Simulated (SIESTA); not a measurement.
The system is TaO3.

```
Ta O
1.0
     3.96034    0.00000    0.00000
     0.00000    3.96034    0.00000
     0.00000    0.00000    3.96034
Ta O
1 3
Direct
  0.50000 0.50000 0.50000
  0.50000 0.00000 0.50000
  0.50000 0.50000 0.00000
  0.00000 0.50000 0.50000
```

The cell comes from a database or a generator and needn't be the stable form of this composition.

```yaml
Program: SIESTA 5.4.2
Task: single point
Functional: PBEsol
Potentials_or_basis: PseudoDojo 0.4 standard (PBEsol files)
Basis: DZP (energy shift 0.003 Ry; two zetas on semicore shells)
Grid_cutoff: 800 Ry
Energy_shift: 0.003 Ry
k_mesh: 7 × 7 × 7
Occupations: fermi-dirac, width 0.05 eV
Spin: no spin polarisation
```

On this cell: pressure -2.8 GPa; largest force zero by symmetry; band gap on the k mesh none (metal or under the smearing width).

The same run follows on a disturbed copy (atoms moved at random, drawn with an rms of 0.05 Å):

```
Ta O
1.0
     3.96034    0.00000    0.00000
     0.00000    3.96034    0.00000
     0.00000    0.00000    3.96034
Ta O
1 3
Cartesian
  1.9566 1.9850 1.9711
  2.0316 0.0216 1.9757
  2.0034 1.9578 -0.0100
  -0.0170 2.0056 1.9884
```

Problem. What changes?

Solution. The energy (extrapolated to zero smearing) moves by +3.3 meV/atom; pressure -2.9 GPa; largest force 0.414 eV/Å; band gap on the k mesh none (metal or under the smearing width).

Forces on the atoms (eV/Å):
```
Ta  -0.075  0.084 -0.021
O   -0.199 -0.243 -0.024
O   -0.134  0.132  0.101
O    0.410  0.025 -0.053
```

Stress tensor (GPa, compression positive):
```
-2.83  0.00  0.01
 0.00 -2.96 -0.01
 0.01 -0.01 -2.92
```

Caveats: short orbitals over semicore shells can move pressures by several GPa; the basis of atomic orbitals isn't converged, which shifts pressures, moduli and gaps; an odd number of electrons without spin polarisation forces a metal; a magnetic or distorted state may lie lower.

Timing: of two timed runs behind this (PBEsol single point; inputs of 4 atoms), the shorter needed 71 s of wall time and the longer 74 s, on one thread of Intel Xeon Platinum 8259CL (Skylake/Cascade Lake). Launch command of the longer: `siesta TaO3.fdf > TaO3.out 2>&1`. The hosts were shared with other jobs.
